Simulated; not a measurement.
# Zr5Si4: a trial structure relaxed

Where does Zr5Si4 go from the start given, structure listed in a database for this formula (P4_12_12, No. 92)?

Program: an electronic-structure code. Level of theory: DFT PBE, scalar-relativistic, plane waves, PAW. These are calculated values, not measurements.

## 1. The starting structure

It takes space group P4_12_12 (No. 92, tetragonal). The conventional cell has a = 7.143 Å, b = 7.143 Å, c = 13.050 Å, α = 90.00°, β = 90.00°, γ = 90.00°. Zr (site symmetry 1) has 6 Si at 2.64 to 2.79 Å as nearest neighbours. Around Zr (site symmetry 1) lie 7 Si at 2.77 to 3.15 Å. Zr (site symmetry 2) is surrounded by 6 Si at 2.76 to 2.89 Å and 4 Zr at 3.07 to 3.11 Å. Si (site symmetry 1) is surrounded by 1 Si at 2.49 Å and 8 Zr at 2.69 to 3.05 Å. Around Si (site symmetry 1) lie 1 Si at 2.49 Å and 8 Zr at 2.64 to 3.15 Å.

Coordinates:

```
Zr Si
1.0
     7.14298    0.00000    0.00000
     0.00000    7.14298    0.00000
     0.00000    0.00000   13.04987
Zr Si
20 16
Direct
  0.35464 0.50136 0.37662
  0.85464 0.99864 0.37338
  0.00136 0.14536 0.12662
  0.99864 0.85464 0.62662
  0.64536 0.49864 0.87662
  0.50136 0.35464 0.62338
  0.49864 0.64536 0.12338
  0.14536 0.00136 0.87338
  0.99888 0.64904 0.03558
  0.00112 0.35096 0.53558
  0.64904 0.99888 0.96442
  0.14904 0.50112 0.78558
  0.85096 0.49888 0.28558
  0.50112 0.14904 0.21442
  0.49888 0.85096 0.71442
  0.35096 0.00112 0.46442
  0.67555 0.67555 0.50000
  0.82445 0.17555 0.75000
  0.17555 0.82445 0.25000
  0.32445 0.32445 0.00000
  0.05153 0.69952 0.43819
  0.94847 0.30048 0.93819
  0.69952 0.05153 0.56181
  0.19952 0.44847 0.18819
  0.80048 0.55153 0.68819
  0.44847 0.19952 0.81181
  0.55153 0.80048 0.31181
  0.30048 0.94847 0.06181
  0.85282 0.79446 0.82232
  0.14718 0.20554 0.32232
  0.79446 0.85282 0.17768
  0.29446 0.64718 0.57232
  0.70554 0.35282 0.07232
  0.64718 0.29446 0.42768
  0.35282 0.70554 0.92768
  0.20554 0.14718 0.67768
```

## 2. A first look at the start

input.yaml

```yaml
crystal:
  lattice:
    - [7.14298076, 0.0, 0.0]
    - [0.0, 7.14298076, 0.0]
    - [0.0, 0.0, 13.04987001]
  atoms:
    - { symbol: Zr, position: [0.35464197, 0.50135746, 0.37661745] }
    - { symbol: Zr, position: [0.85464197, 0.99864254, 0.37338255] }
    - { symbol: Zr, position: [0.00135746, 0.14535803, 0.12661745] }
    - { symbol: Zr, position: [0.99864254, 0.85464197, 0.62661745] }
    - { symbol: Zr, position: [0.64535803, 0.49864254, 0.87661745] }
    - { symbol: Zr, position: [0.50135746, 0.35464197, 0.62338255] }
    - { symbol: Zr, position: [0.49864254, 0.64535803, 0.12338255] }
    - { symbol: Zr, position: [0.14535803, 0.00135746, 0.87338255] }
    - { symbol: Zr, position: [0.99888298, 0.64904114, 0.0355835] }
    - { symbol: Zr, position: [0.00111702, 0.35095886, 0.5355835] }
    - { symbol: Zr, position: [0.64904114, 0.99888298, 0.9644165] }
    - { symbol: Zr, position: [0.14904114, 0.50111702, 0.7855835] }
    - { symbol: Zr, position: [0.85095886, 0.49888298, 0.2855835] }
    - { symbol: Zr, position: [0.50111702, 0.14904114, 0.2144165] }
    - { symbol: Zr, position: [0.49888298, 0.85095886, 0.7144165] }
    - { symbol: Zr, position: [0.35095886, 0.00111702, 0.4644165] }
    - { symbol: Zr, position: [0.67554902, 0.67554902, 0.5] }
    - { symbol: Zr, position: [0.82445098, 0.17554902, 0.75] }
    - { symbol: Zr, position: [0.17554902, 0.82445098, 0.25] }
    - { symbol: Zr, position: [0.32445098, 0.32445098, 0.0] }
    - { symbol: Si, position: [0.05152916, 0.69951719, 0.4381884] }
    - { symbol: Si, position: [0.94847084, 0.30048281, 0.9381884] }
    - { symbol: Si, position: [0.69951719, 0.05152916, 0.5618116] }
    - { symbol: Si, position: [0.19951719, 0.44847084, 0.1881884] }
    - { symbol: Si, position: [0.80048281, 0.55152916, 0.6881884] }
    - { symbol: Si, position: [0.44847084, 0.19951719, 0.8118116] }
    - { symbol: Si, position: [0.55152916, 0.80048281, 0.3118116] }
    - { symbol: Si, position: [0.30048281, 0.94847084, 0.0618116] }
    - { symbol: Si, position: [0.85282317, 0.79445734, 0.82231958] }
    - { symbol: Si, position: [0.14717683, 0.20554266, 0.32231958] }
    - { symbol: Si, position: [0.79445734, 0.85282317, 0.17768042] }
    - { symbol: Si, position: [0.29445734, 0.64717683, 0.57231958] }
    - { symbol: Si, position: [0.70554266, 0.35282317, 0.07231958] }
    - { symbol: Si, position: [0.64717683, 0.29445734, 0.42768042] }
    - { symbol: Si, position: [0.35282317, 0.70554266, 0.92768042] }
    - { symbol: Si, position: [0.20554266, 0.14717683, 0.67768042] }
basis:
  ecutwfc: 420
kpoints:
  mp_grid: { grid: [4, 4, 2] }
hamiltonian:
  xc: pbe
scf:
  occupations: { method: gaussian, width: 0.1 }
  lower_state_search: "off"
output:
  forces: true
  stress: true
  eigenvalues: true
```

Command:

```sh
$ dft run input.yaml --threads 4 --pin off --max-ram 10240MiB --backend cpu --events-out ev --progress --plain --runs-dir out
```

The program printed, cut to the lines that bear on the results:

```text
Warning: RAYON_NUM_THREADS=4 ignored (pool sized by the plan → 4); use --threads N
[...]
Pseudopotentials: kind: paw
Pseudopotential: Zr, paw, valence charge 12, recommended cutoff 420 eV (normal), Zr.paw
Pseudopotential: Si, paw, valence charge 4, recommended cutoff 420 eV (normal), Si.paw
Functional definition: PBE
[...]
Crystal: 36 atoms, lattice volume = 665.833 Å³
Basis set: ecut = 420 eV, 13015 PW (Γ), exchange–correlation on 96×96×180 points (8 copies of the dense FFT grid, shifted against one another)
Bands: 188, of which v1, the nominal top of the filled ones, is band 152 counted from 1 (151 counted from 0)
Symmetry: 8 space group operations
Space group: P41212 (ITA 92), of the structure as read, at distance tolerance 8.7e-5 Å
k-points: 12 of 32
[...]
SCF iter   1: F=—  HF=-93882.739369 eV  |F-HF|=—  |Δ(HF+E_count)|=         —  Δρ=3.03e-3  dr2=1.01e-1  ethr=1.77e-3  ⟨swp⟩=5.7  Hψ=9296  notcnv=0
[...]
SCF iter   7: F=-93882.721367 eV  HF=-93882.721367 eV  |F-HF|=3.94e-8  |Δ(HF+E_count)|=   5.93e-8  Δρ=1.93e-6  dr2=5.39e-8  ethr=3.29e-11  ⟨swp⟩=10.2  Hψ=9147  notcnv=0
[...]
SCF converged after 7 iterations
Free energy (F): -93882.721367 eV
[...]
E sigma→0 (E₀):  -93882.670221 eV
Entropy (-TS):   -0.102291 eV (-2.841 meV/atom)
Fermi energy:    13.020985 eV
[...]
--- Forces (eV/Å), atoms counted from 1 ---
  atom   1  Zr     0.02381127    -0.02110965     0.00557320
  atom   2  Zr     0.02381127     0.02110965    -0.00557320
  atom   3  Zr    -0.02110965    -0.02381127     0.00557320
  atom   4  Zr     0.02110965     0.02381127     0.00557320
  atom   5  Zr    -0.02381127     0.02110965     0.00557320
  atom   6  Zr    -0.02110965     0.02381127    -0.00557320
  atom   7  Zr     0.02110965    -0.02381127    -0.00557320
  atom   8  Zr    -0.02381127    -0.02110965    -0.00557320
[...]
--- Stress (GPa, compression-positive) ---
        0.383202       0.000000       0.000000
        0.000000       0.383202      -0.000000
        0.000000      -0.000000       0.587917
  P = ⅓ Tr σ = 0.4514 GPa (4.514 kbar)
--- Band table (eV; the first three rows and the last of 12) ---
[...]
```

Run time: 41 s. Hardware: 4 threads of Arm Neoverse V1, shared host; peak memory 2.8 GiB.

From the probe: pressure 0.5 GPa, largest force 0.08 eV/Å, gap on this mesh none (metal). By this gap the next run takes a mesh of 6×6×4.

[end of part 1 of 2]
